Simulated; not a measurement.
# Gd2CBr (P6_3/mmc): the equilibrium volume, part 2 of 2

At what volume is Gd2CBr (P6_3/mmc) free of pressure?

DFT PBEsol, scalar-relativistic, plane waves, PAW. Earlier steps stand in the parts before.

## Step 3: Full relaxation

input.yaml reads:

```yaml
crystal:
  lattice:
    - [3.7482729, 0.0, 0.0]
    - [-1.87413645, 3.24609955, 0.0]
    - [0.0, 0.0, 14.31957153]
  atoms:
    - { symbol: Br, position: [0.3333333333, 0.6666666667, 0.75] }
    - { symbol: Br, position: [0.6666666667, 0.3333333333, 0.25] }
    - { symbol: C, position: [0.0, 0.0, 0.0], spin: -0.12 }
    - { symbol: C, position: [0.0, 0.0, 0.5], spin: -0.12 }
    - { symbol: Gd, position: [0.3333333333, 0.6666666667, 0.09007068], spin: 7.63 }
    - { symbol: Gd, position: [0.6666666667, 0.3333333333, 0.59007068], spin: 7.63 }
    - { symbol: Gd, position: [0.6666666667, 0.3333333333, 0.90992932], spin: 7.63 }
    - { symbol: Gd, position: [0.3333333333, 0.6666666667, 0.40992932], spin: 7.63 }
basis:
  ecutwfc: 420
kpoints:
  mp_grid: { grid: [9, 9, 2] }
hamiltonian:
  xc: pbesol
scf:
  occupations: { method: gaussian, width: 0.05 }
  lower_state_search: "off"
output:
  forces: true
  stress: true
  eigenvalues: true
  populations: true
  hubbard: { sites: [{ species: Gd, l: f }] }
  write_density: true
  write_potential: true
  elf: true
  volumetric_format: npy
magnetization:
  spin_polarized: true
relax:
  adjacent_minimum: "off"
  f_tol: 0.005
  max_steps: 80
  cell: { stress_tol: 0.05 }
```

On the command line:

```sh
> dft run input.yaml --threads 8 --pin off --max-ram 14336MiB --backend cpu --events-out ev --progress --plain --runs-dir out
```

Log:

```text
Warning: RAYON_NUM_THREADS=8 ignored (pool sized by the plan → 8); use --threads N
Gd: projections on atomic orbitals take those of the free atom [Kr 4d10] 4f7 5s2 5p6 5d1 6s2, of charge +0.00 (hamiltonian.pseudopotentials.projection_atoms); the dataset's partial waves leave at most 2.5e-4 of an orbital's norm unspanned inside its sphere
Engine: dft, aarch64-unknown-linux-gnu
Pseudopotentials: kind: paw
Pseudopotential: Br, paw, valence charge 7, recommended cutoff 420 eV (normal), Br.paw
Pseudopotential: C, paw, valence charge 4, recommended cutoff 420 eV (normal), C.paw
Pseudopotential: Gd, paw, valence charge 18, recommended cutoff 420 eV (normal), Gd.paw
Functional definition: PBEsol
  exchange = pbesol_x
  correlation = pbesol_c
Crystal: 8 atoms, lattice volume = 174.230 Å³
Basis set: ecut = 420 eV, 3407 PW (Γ), exchange–correlation on 54×54×192 points (8 copies of the dense FFT grid, shifted against one another)
Bands: 75, of which v1, the nominal top of the filled ones, is band 47 counted from 1 (46 counted from 0)
Symmetry: 24 space group operations
Space group: P63/mmc (ITA 194), of the structure as read, at distance tolerance 5.6e-5 Å
Magnetic group: BNS 194.263 (UNI 1493), of the structure as read, at distance tolerance 5.6e-5 Å
k-points: 24 of 162
Non-local potential: Br, projectors of the file, l = 0: 2, l = 1: 2, l = 2: 2
Non-local potential: C, projectors of the file, l = 0: 2, l = 1: 2, l = 2: 1
Non-local potential: Gd, projectors of the file, l = 0: 3, l = 1: 2, l = 2: 2, l = 3: 3
PAW form: soft (Blöchl's): semilocal exchange-correlation on the pseudo side does not see the compensation charge
PAW frozen core: Br, regenerated for the run's functional, and the local potential with it (the file was generated under x = pbe(κ = 0.804, μ = 0.2195149727645171), c = pbe(β = 0.06672455060314922))
PAW frozen core: C, regenerated for the run's functional, and the local potential with it (the file was generated under x = pbe(κ = 0.804, μ = 0.2195149727645171), c = pbe(β = 0.06672455060314922))
PAW frozen core: Gd, regenerated for the run's functional, and the local potential with it (the file was generated under x = pbe(κ = 0.804, μ = 0.2195149727645171), c = pbe(β = 0.06672455060314922))
PAW one-centre angular grid: Br, 110 points (default); XC on 64 Gauss nodes
PAW one-centre angular grid: C, 110 points (default); XC on 64 Gauss nodes
PAW one-centre angular grid: Gd, 590 points (default); XC on 64 Gauss nodes
Initial density: superposition of atomic densities (chi_scale 0.1, normalization cell, long waves kept (reshape's long-wave potential 0.19 eV rms))
Starting moments: Σ|m| = 30.76 μB on 6 of 8 sites
Initial wavefunctions: pseudopotential atomic-orbital guess
Functional: x = pbesol(κ = 0.804, μ = 0.12345679012345678), c = pbesol(β = 0.046)
SCF iter   1: F=—  HF=-42904.134938 eV  |F-HF|=—  |Δ(HF+E_count)|=         —  Δρ=2.05e-1 (↑2.05e-1 ↓1.32e-1)  dr2=3.95e2  dr2_m=2.44e1  M=23.791 μB ∫|m|=24.329 μB  β_m=0.12  ethr=3.10e-3  ⟨swp⟩=7.1  Hψ=14689  notcnv=0  defer=11
Mixer restart at iter 1: flushing history
preconditioner: auto → Kerker (q_TF=auto, 2.462 Å⁻¹)  [metal: Δε(μ)=0.003 eV  Ē_g=10.967 eV  σ=0.050 eV  W_gap=0.04  n_scr=52 (ndim 8)  ℏωp=26.1 eV  f_vac=0.000  D(μ)=43.98/eV (n_scr^D=876)]
spin=Collinear: Kerker preconditioning applied to the charge; magnetization (m = ρ↑ − ρ↓) channel mixes plain (no charge-response kernel on spin).
SCF iter   2: F=—  HF=-42895.325322 eV  |F-HF|=—  |Δ(HF+E_count)|=    8.81e0  Δρ=2.20e-1 (↑1.64e-1 ↓2.20e-1)  dr2=1.26e2  dr2_m=5.48e1  M=29.111 μB ∫|m|=29.747 μB  β_m=0.10  ethr=3.10e-3  ⟨swp⟩=3.8  Hψ=8266  notcnv=0  defer=470
Mixer restart at iter 2: flushing history
SCF iter   3: F=—  HF=-42893.026405 eV  |F-HF|=—  |Δ(HF+E_count)|=    2.30e0  Δρ=1.95e-1 (↑1.54e-1 ↓1.95e-1)  dr2=1.00e2  dr2_m=4.54e1  M=28.821 μB ∫|m|=29.444 μB  β_m=0.19  ethr=3.10e-3  ⟨swp⟩=3.1  Hψ=6410  notcnv=0  defer=405
Mixer restart at iter 3: flushing history
SCF iter   4: F=—  HF=-42890.543463 eV  |F-HF|=—  |Δ(HF+E_count)|=    2.48e0  Δρ=1.61e-1 (↑1.32e-1 ↓1.61e-1)  dr2=5.48e1  dr2_m=3.27e1  M=28.883 μB ∫|m|=29.469 μB  β_m=0.30  ethr=3.10e-3  ⟨swp⟩=3.0  Hψ=6559  notcnv=0  defer=404
SCF iter   5: F=—  HF=-42887.125724 eV  |F-HF|=—  |Δ(HF+E_count)|=    3.42e0  Δρ=1.08e-1 (↑1.08e-1 ↓9.81e-2)  dr2=1.26e1  dr2_m=1.66e1  M=28.116 μB ∫|m|=28.752 μB  β_m=1.00  ethr=3.10e-3  ⟨swp⟩=4.1  Hψ=8101  notcnv=0  defer=394
SCF iter   6: F=—  HF=-42884.758698 eV  |F-HF|=—  |Δ(HF+E_count)|=    2.37e0  Δρ=2.49e-2 (↑2.03e-2 ↓2.49e-2)  dr2=7.65e0  dr2_m=5.15e-1  M=28.174 μB ∫|m|=28.696 μB  β_m=0.30  ethr=3.10e-3  ⟨swp⟩=3.1  Hψ=8167  notcnv=0  defer=414
SCF iter   7: F=—  HF=-42885.004933 eV  |F-HF|=—  |Δ(HF+E_count)|=   2.46e-1  Δρ=2.33e-2 (↑2.33e-2 ↓2.24e-2)  dr2=1.76e0  dr2_m=5.77e-1  M=28.635 μB ∫|m|=29.092 μB  β_m=0.30  ethr=3.10e-3  ⟨swp⟩=4.7  Hψ=7381  notcnv=0  defer=416
SCF iter   8: F=—  HF=-42885.500377 eV  |F-HF|=—  |Δ(HF+E_count)|=   4.95e-1  Δρ=1.87e-2 (↑1.87e-2 ↓1.14e-2)  dr2=4.68e-1  dr2_m=3.17e-1  M=28.537 μB ∫|m|=28.988 μB  β_m=0.30  ethr=1.87e-3  ⟨swp⟩=3.9  Hψ=6709  notcnv=0  defer=405
SCF iter   9: F=—  HF=-42885.858898 eV  |F-HF|=—  |Δ(HF+E_count)|=   3.59e-1  Δρ=1.41e-2 (↑1.41e-2 ↓1.15e-2)  dr2=1.83e-1  dr2_m=2.35e-1  M=28.750 μB ∫|m|=29.197 μB  β_m=0.30  ethr=4.98e-4  ⟨swp⟩=3.5  Hψ=5245  notcnv=0  defer=405
Mixer restart at iter 9: flushing history
spin-set hold released at iteration 9 (site moments contracting): the magnetisation degrees of freedom join the quasi-Newton model from the next iteration; the mixer history was flushed
SCF iter  10: F=—  HF=-42886.061430 eV  |F-HF|=—  |Δ(HF+E_count)|=   2.03e-1  Δρ=9.93e-3 (↑9.93e-3 ↓8.79e-3)  dr2=1.25e-1  dr2_m=1.26e-1  M=28.817 μB ∫|m|=29.269 μB  β_m=0.65  ethr=1.94e-4  ⟨swp⟩=2.4  Hψ=4722  notcnv=0  defer=401
SCF iter  11: F=—  HF=-42886.264729 eV  |F-HF|=—  |Δ(HF+E_count)|=   2.03e-1  Δρ=1.25e-3 (↑1.15e-3 ↓1.25e-3)  dr2=4.02e-2  dr2_m=1.52e-4  M=28.961 μB ∫|m|=29.428 μB  β_m=0.67  ethr=1.33e-4  ⟨swp⟩=3.0  Hψ=6561  notcnv=0  defer=401
SCF iter  12: F=—  HF=-42886.260757 eV  |F-HF|=—  |Δ(HF+E_count)|=   3.97e-3  Δρ=1.13e-3 (↑1.13e-3 ↓9.80e-4)  dr2=2.59e-2  dr2_m=1.92e-4  M=29.016 μB ∫|m|=29.497 μB  β_m=0.74  ethr=4.27e-5  ⟨swp⟩=2.5  Hψ=5864  notcnv=0  defer=404
SCF iter  13: F=—  HF=-42886.258223 eV  |F-HF|=—  |Δ(HF+E_count)|=   2.53e-3  Δρ=8.02e-4 (↑8.02e-4 ↓6.81e-4)  dr2=1.36e-2  dr2_m=4.35e-5  M=29.029 μB ∫|m|=29.514 μB  β_m=0.75  ethr=2.75e-5  ⟨swp⟩=2.2  Hψ=5212  notcnv=0  defer=404
SCF iter  14: F=—  HF=-42886.255520 eV  |F-HF|=—  |Δ(HF+E_count)|=   2.70e-3  Δρ=2.84e-4 (↑2.84e-4 ↓2.34e-4)  dr2=2.74e-3  dr2_m=2.83e-5  M=29.079 μB ∫|m|=29.578 μB  β_m=0.78  ethr=1.45e-5  ⟨swp⟩=2.1  Hψ=4804  notcnv=0  defer=404
SCF iter  15: F=—  HF=-42886.254911 eV  |F-HF|=—  |Δ(HF+E_count)|=   6.09e-4  Δρ=7.99e-5 (↑7.99e-5 ↓7.96e-5)  dr2=1.72e-4  dr2_m=1.44e-6  M=29.105 μB ∫|m|=29.614 μB  β_m=0.89  ethr=2.91e-6  ⟨swp⟩=2.2  Hψ=4672  notcnv=0  defer=404
SCF iter  16: F=—  HF=-42886.254874 eV  |F-HF|=—  |Δ(HF+E_count)|=   3.73e-5  Δρ=2.59e-5 (↑2.26e-5 ↓2.59e-5)  dr2=1.06e-5  dr2_m=1.49e-7  M=29.108 μB ∫|m|=29.619 μB  β_m=0.95  ethr=1.83e-7  ⟨swp⟩=2.6  Hψ=5180  notcnv=0  defer=402
SCF iter  17: F=—  HF=-42886.254874 eV  |F-HF|=—  |Δ(HF+E_count)|=   2.83e-7  Δρ=8.24e-6 (↑5.57e-6 ↓8.24e-6)  dr2=3.62e-7  dr2_m=2.34e-8  M=29.108 μB ∫|m|=29.619 μB  β_m=0.97  ethr=1.12e-8  ⟨swp⟩=2.2  Hψ=4844  notcnv=0  defer=402
iter 18 did not close the SCF: its close was put off until two iterations running show no level that it waits for move by more than its bar (scf_convergence_deferred on its scf_iter line)
SCF iter  18: F=-42886.254874 eV  HF=-42886.254874 eV  |F-HF|=1.33e-8  |Δ(HF+E_count)|=   1.13e-7  Δρ=3.25e-6 (↑2.45e-6 ↓3.25e-6)  dr2=6.16e-8  dr2_m=2.57e-9  M=29.108 μB ∫|m|=29.619 μB  β_m=0.99  ethr=1.06e-10  ⟨swp⟩=20.6  Hψ=33275  notcnv=0
iter 19 did not close the SCF: its close was put off until two iterations running show no level that it waits for move by more than its bar (scf_convergence_deferred on its scf_iter line)
SCF iter  19: F=-42886.254874 eV  HF=-42886.254874 eV  |F-HF|=5.31e-10  |Δ(HF+E_count)|=  4.15e-10  Δρ=8.25e-7 (↑8.25e-7 ↓6.96e-7)  dr2=3.01e-9  dr2_m=2.64e-10  M=29.108 μB ∫|m|=29.619 μB  β_m=0.99  ethr=6.55e-11  ⟨swp⟩=6.6  Hψ=20087  notcnv=0
SCF iter  20: F=-42886.254874 eV  HF=-42886.254874 eV  |F-HF|=4.37e-11  |Δ(HF+E_count)|=  9.39e-10  Δρ=2.66e-7 (↑1.94e-7 ↓2.66e-7)  dr2=2.53e-10  dr2_m=1.53e-11  M=29.108 μB ∫|m|=29.619 μB  ethr=3.20e-12  ⟨swp⟩=5.5  Hψ=18175  notcnv=0
SCF 1 converged in 20 iterations: F = -42886.254874 eV  dr2 = 2.53e-10
relax step   1: F+E_penalty+E_count = -42886.25487406 eV  Δ(F+E_penalty+E_count) = +0.000e0 eV  max|allowed force component| = 4.164e-2 eV/Å  Δτ_max = 0.0000 Å  P = -3.948 GPa  Ω = 174.230 Å³  (20 SCF iters, dr2 threshold 1.00e-7 eV, accepted)
[... from here on, the SCF cycles and remarks between the steps are left out ...]
relax step   2: F+E_penalty+E_count = -42886.25080854 eV  Δ(F+E_penalty+E_count) = +4.066e-3 eV  max|allowed force component| = 7.288e-1 eV/Å  Δτ_max = 0.0070 Å  P = +5.224 GPa  Ω = 156.952 Å³  energy of the carried Pulay correction = +9.501e-3 eV  (10 SCF iters, dr2 threshold 8.00e-7 eV, rejected (line search))
relax step   3: F+E_penalty+E_count = -42886.37673451 eV  Δ(F+E_penalty+E_count) = -1.219e-1 eV  max|allowed force component| = 2.435e-1 eV/Å  Δτ_max = 0.0337 Å  P = -1.252 GPa  Ω = 166.068 Å³  energy of the carried Pulay correction = +4.368e-3 eV  (14 SCF iters, accepted)
relax step   4: F+E_penalty+E_count = -42886.37775392 eV  Δ(F+E_penalty+E_count) = -1.019e-3 eV  max|allowed force component| = 2.856e-1 eV/Å  Δτ_max = 0.0153 Å  P = +1.082 GPa  Ω = 162.923 Å³  energy of the carried Pulay correction = +6.107e-3 eV  (11 SCF iters, dr2 threshold 8.00e-7 eV, rejected (line search))
relax step   5: F+E_penalty+E_count = -42886.39107651 eV  Δ(F+E_penalty+E_count) = -1.434e-2 eV  max|allowed force component| = 6.397e-3 eV/Å  Δτ_max = 0.0064 Å  P = +0.010 GPa  Ω = 164.187 Å³  energy of the carried Pulay correction = +5.405e-3 eV  (14 SCF iters, accepted)
relax step   6: F+E_penalty+E_count = -42886.39108492 eV  Δ(F+E_penalty+E_count) = -8.418e-6 eV  max|allowed force component| = 5.911e-4 eV/Å  Δτ_max = 0.0004 Å  P = +0.001 GPa  Ω = 164.181 Å³  energy of the carried Pulay correction = +5.408e-3 eV  (7 SCF iters, dr2 threshold 2.56e-9 eV, accepted)
relax step   7: F+E_penalty+E_count = -42886.38666208 eV  Δ(F+E_penalty+E_count) = +4.423e-3 eV  max|allowed force component| = 4.552e-4 eV/Å  Δτ_max = 0.0000 Å  P = -0.029 GPa  Ω = 164.181 Å³  stress off target by 3.10e-2 GPa  SCF on the basis re-selected at this cell (its energy is not comparable with the rows above)  (6 SCF iters)
basis re-selected at this cell: Δ(F+E_penalty+E_count) = +4.423e-3 eV, ΔP = -0.030 GPa vs the last step (what re-selecting the basis moved, of the pressure what is left beyond the Pulay correction that the steps carried, after the strain that the cell walked since its last selection, with what the two solves' SCF thresholds leave and, on support functions, any second-order correction that the steps lacked; it is no measure of the basis error at this ecutwfc). The dense FFT grid was sized anew with the basis: this SCF ran on 25×25×96 points, the steps before it on 27×27×96, so part of this shift can come from that change (see relax.cell in the input reference). This SCF's stress stands 3.10e-2 GPa from its target on what of the cell is left free (relax.cell.stress_tol is 5.00e-2 GPa) and its largest allowed force component is 4.55e-4 eV/Å (relax.f_tol is 5.00e-3 eV/Å): within both
SCF converged after 6 iterations
Magnetization: 28.7651 μB (61.3825 up, 32.6175 down)
Absolute magnetization: 29.2473 μB (∫|ρ↑−ρ↓|, with the PAW one-centre terms)
Spin contamination: 0.0605 ħ² per cell (⟨S²⟩ above its minimum at these occupations)
Per-site moments (μB) at R_I (Å): [(-0.00337292105702699, 1.2669569931558158), (-0.003372921057029601, 1.266956993155816), (-0.10565897396011838, 1.0243658727994007), (-0.10565897396012033, 1.0243658727994012), (6.906925037727038, 1.0243658727994012), (6.906925037727037, 1.0243658727994016), (6.906925037727035, 1.0243658727994007), (6.906925037727033, 1.0243658727994012)]
Free energy (F): -42886.386662 eV
Harris-Foulkes:  -42886.386662 eV  (|F-HF|=1.46e-11)
Internal energy: -42886.381308 eV  (E = F + TS)
E sigma→0 (E₀):  -42886.383985 eV
Entropy (-TS):   -0.005354 eV (-0.669 meV/atom)
Fermi energy:    13.390893 eV
--- Per-component energies (eV) ---
  E_band       = 87.215715
  E_kinetic    = 2070.165556
  E_local      = -9369.190562  (includes V_loc(G=0)·N_el)
  E_nonlocal   = 1355.188199
  E_hartree    = 3916.285211
  E_xc         = -1553.783023
  E_vxc        = -1347.657142  (∫ρ·V_xc dr)
  E_paw        = -29979.249978  (= ΣΔE_a)
  E_vpaw       = -453.860853  (= ΣTr[D̂ρ^β])
  E_aug_tail   = 0.000012  (compensation charges beyond the density's cutoff)
  E_ewald      = -9328.668150
  E_core_change = 2.871425  (= ΣΔE_core)
  E_smearing   = -0.005354  (= −TS)
  E_closure    = -0.000000  (closes the sum)
  Σ components = -42886.386662   (vs F -42886.386662, Δ=0.00e0)
--- Forces (eV/Å), atoms counted from 1 ---
  atom   1  Br     0.00000000    -0.00000000     0.00000000
  atom   2  Br     0.00000000     0.00000000    -0.00000000
  atom   3  C     -0.00000000    -0.00000000     0.00000000
  atom   4  C     -0.00000000     0.00000000     0.00000000
  atom   5  Gd     0.00000000    -0.00000000    -0.00045517
  atom   6  Gd    -0.00000000     0.00000000    -0.00045517
  atom   7  Gd    -0.00000000     0.00000000     0.00045517
  atom   8  Gd     0.00000000    -0.00000000     0.00045517
  max |Σ_I F_I| component: 9.25e-18 eV/Å
--- Stress (GPa, compression-positive) ---
       -0.031009       0.000000       0.000000
        0.000000      -0.031009       0.000000
        0.000000       0.000000      -0.026380
  P = ⅓ Tr σ = -0.0295 GPa (-0.295 kbar)
--- Band table (eV; the first three rows and the last of 48) ---
  k-point 0 ↑: bands = ["-31.3692", "-31.3683", "-31.2886", "-31.2877", "-9.3916", "-9.2897", "-8.7552", "-8.6185", "-8.6143", "-8.6143", "-8.6113", "-8.6113", "-8.5083", "-8.5083", "-8.5052", "-8.5052", "-4.3046", "-4.2365", "3.9173", "4.2149", "6.5289", "7.1205", "8.7416", "8.7416", "8.7537", "8.7537", "8.8810", "8.9096", "8.9470", "8.9470", "9.0142", "9.0180", "9.0604", "9.0635", "9.0635", "9.0662", "9.0662", "9.0891", "9.0927", "9.1177", "9.1177", "9.1473", "9.1473", "9.1622", "9.1622", "9.2095", "9.2095", "9.2178", "9.2178", "9.2486", "9.2486", "9.3028", "9.5354", "9.5354", "9.6200", "10.6685", "11.5210", "11.5210", "11.9190", "11.9190", "14.0294", "14.6266", "14.6266", "14.7242", "14.7441", "14.7456", "14.7456", "15.2354", "16.2136", "16.2136", "16.7812", "16.7812", "16.9561", "16.9561", "17.2638"]
[... 3 lines left out ...]
--- Relaxed structure (6 steps of the walk, 4 accepted, 1 SCFs on fresh bases) ---
  F+E_penalty+E_count = -42886.38666208 eV   max|allowed force component| = 4.552e-4 eV/Å   (the final SCF, on the basis selected at the relaxed cell)
  cell:  # Å, volume = 164.1806 Å³
    - [3.6706483395573666, 6.731772639484895e-37, -6.893335182832532e-34]
    - [-1.8353241697786833, 3.1788747104158475, -2.523135793717755e-34]
    - [-3.9502035560273e-33, -2.6334690373515335e-33, 14.07037593783603]
  atoms:
    - { symbol: Br, position: [0.3333333333333333, 0.6666666666666666, 0.7500000000000001] }
    - { symbol: Br, position: [0.6666666666666666, 0.3333333333333333, 0.25] }
    - { symbol: C, position: [1.4494393229839851e-34, 8.436067954081883e-35, -1.2114353228673787e-19] }
    - { symbol: C, position: [-1.3315545489350825e-34, 7.725336954287423e-36, 0.5] }
    - { symbol: Gd, position: [0.3333333333333333, 0.6666666666666666, 0.09199863703543282] }
    - { symbol: Gd, position: [0.6666666666666666, 0.3333333333333333, 0.591998637035433] }
    - { symbol: Gd, position: [0.6666666666666666, 0.3333333333333333, 0.9080013629645672] }
    - { symbol: Gd, position: [0.3333333333333333, 0.6666666666666666, 0.4080013629645672] }
--- Löwdin populations: 8 sites ---
  site symbol       q [e]    m [muB]
     0     Br      6.9825    -0.0115
     1     Br      6.9825    -0.0115
     2      C      4.6025    -0.1306
     3      C      4.6025    -0.1306
     4     Gd     17.6647     7.2580
     5     Gd     17.6647     7.2580
     6     Gd     17.6647     7.2580
     7     Gd     17.6647     7.2580
  spilling = 0.001823 (of n_electrons = 94.000000)
--- Occupation matrices: 4 shells (Löwdin-built; ε = 2.00e-2, provisional) ---
  Gd4 f_4F: site group C3v (3m)
  Gd4 f_4F up     Tr n = 6.9885  λ = 0.997 0.998 0.998 0.999 0.999 0.999 0.999  [7× z3 0.14 E(0.57)]
  Gd4 f_4F dn     Tr n = 0.1112  λ = 0.006 0.009 0.009 0.014 0.018 0.027 0.027  [7× z3 0.14 E(0.57)]
  Gd5 f_4F: site group C3v (3m)
  Gd5 f_4F up     Tr n = 6.9885  λ = 0.997 0.998 0.998 0.999 0.999 0.999 0.999  [7× z3 0.14 E(0.57)]
  Gd5 f_4F dn     Tr n = 0.1112  λ = 0.006 0.009 0.009 0.014 0.018 0.027 0.027  [7× z3 0.14 E(0.57)]
  Gd6 f_4F: site group C3v (3m)
  Gd6 f_4F up     Tr n = 6.9885  λ = 0.997 0.998 0.998 0.999 0.999 0.999 0.999  [7× z3 0.14 E(0.57)]
  Gd6 f_4F dn     Tr n = 0.1112  λ = 0.006 0.009 0.009 0.014 0.018 0.027 0.027  [7× z3 0.14 E(0.57)]
  Gd7 f_4F: site group C3v (3m)
  Gd7 f_4F up     Tr n = 6.9885  λ = 0.997 0.998 0.998 0.999 0.999 0.999 0.999  [7× z3 0.14 E(0.57)]
  Gd7 f_4F dn     Tr n = 0.1112  λ = 0.006 0.009 0.009 0.014 0.018 0.027 0.027  [7× z3 0.14 E(0.57)]
  Tr n, λ and their labels are of the run-group-symmetrised matrices; stabiliser: 24 of 48 elements of G0×{1,Θ} (closed), max defect 7.1e-15 at τ = 4.2e-3
```

Run time: 59 s. Hardware: 8 threads of Arm Neoverse V1, shared host; peak memory 1.2 GiB.

The steps of the relaxation:

| step | energy from step 1 (meV/atom) | largest force component (eV/Å) | pressure (GPa) | volume (Å³/atom) |
| --- | --- | --- | --- | --- |
| 1 | 0.0 | 0.042 | -3.95 | 21.779 |
| 2 | 0.5 | 0.729 | 5.22 | 19.619 |
| 3 | -15.2 | 0.243 | -1.25 | 20.758 |
| 4 | -15.4 | 0.286 | 1.08 | 20.365 |
| 5 | -17.0 | 0.006 | 0.01 | 20.523 |
| 6 | -17.0 | 0.001 | 0.00 | 20.523 |
| 7 | -16.5 | 0.000 | -0.03 | 20.523 |

Step 1 is the start. Steps 2, 4 were tried and not accepted. Step 7 repeats the geometry before it on a plane-wave basis chosen anew for the final cell, which shifts the energy by +0.6 meV/atom. The run keeps the 24 symmetry operations that it found, so it can't reach a distortion that breaks them.

In short: volume 20.523 Å³/atom, pressure -0.03 GPa, no gap, spin moments in the atoms' spheres C -0.11; Gd 6.91 μB.

## Step 4: The cell, before and after

The cell before and after:

| cell as typed | before | after | change |
| --- | --- | --- | --- |
| a (Å) | 3.748 | 3.671 | -2.1 % |
| b (Å) | 3.748 | 3.671 | -2.1 % |
| c (Å) | 14.320 | 14.070 | -1.7 % |
| volume (Å³/atom) | 21.779 | 20.523 | -5.8 % |
| shortest distance (Å) | 2.519 | 2.483 | -1.4 % |
| space group | P6_3/mmc | P6_3/mmc | same |

## Step 5: Outcome

The summary covers parts 1 to 2. Changes of volume or cell count from the first structure of part 1.

| quantity | value |
| --- | --- |
| volume | 20.523 Å³/atom |
| pressure | -0.03 GPa |
| conventional cell | a = 3.671 Å, b = 3.671 Å, c = 14.070 Å, α = 90.00°, β = 90.00°, γ = 120.00° |
| gap on the mesh | none (metal) |
| spin moments in spheres | C -0.11; Gd 6.91 μB |

What this shows: Over the 2 runs shown the cell moved from 21.78 to 20.52 Å³/atom, a change of -5.8 %, where the pressure is zero within 0.03 GPa. Spin–orbit coupling is left out, though the cell holds Gd; it splits the 4f levels.
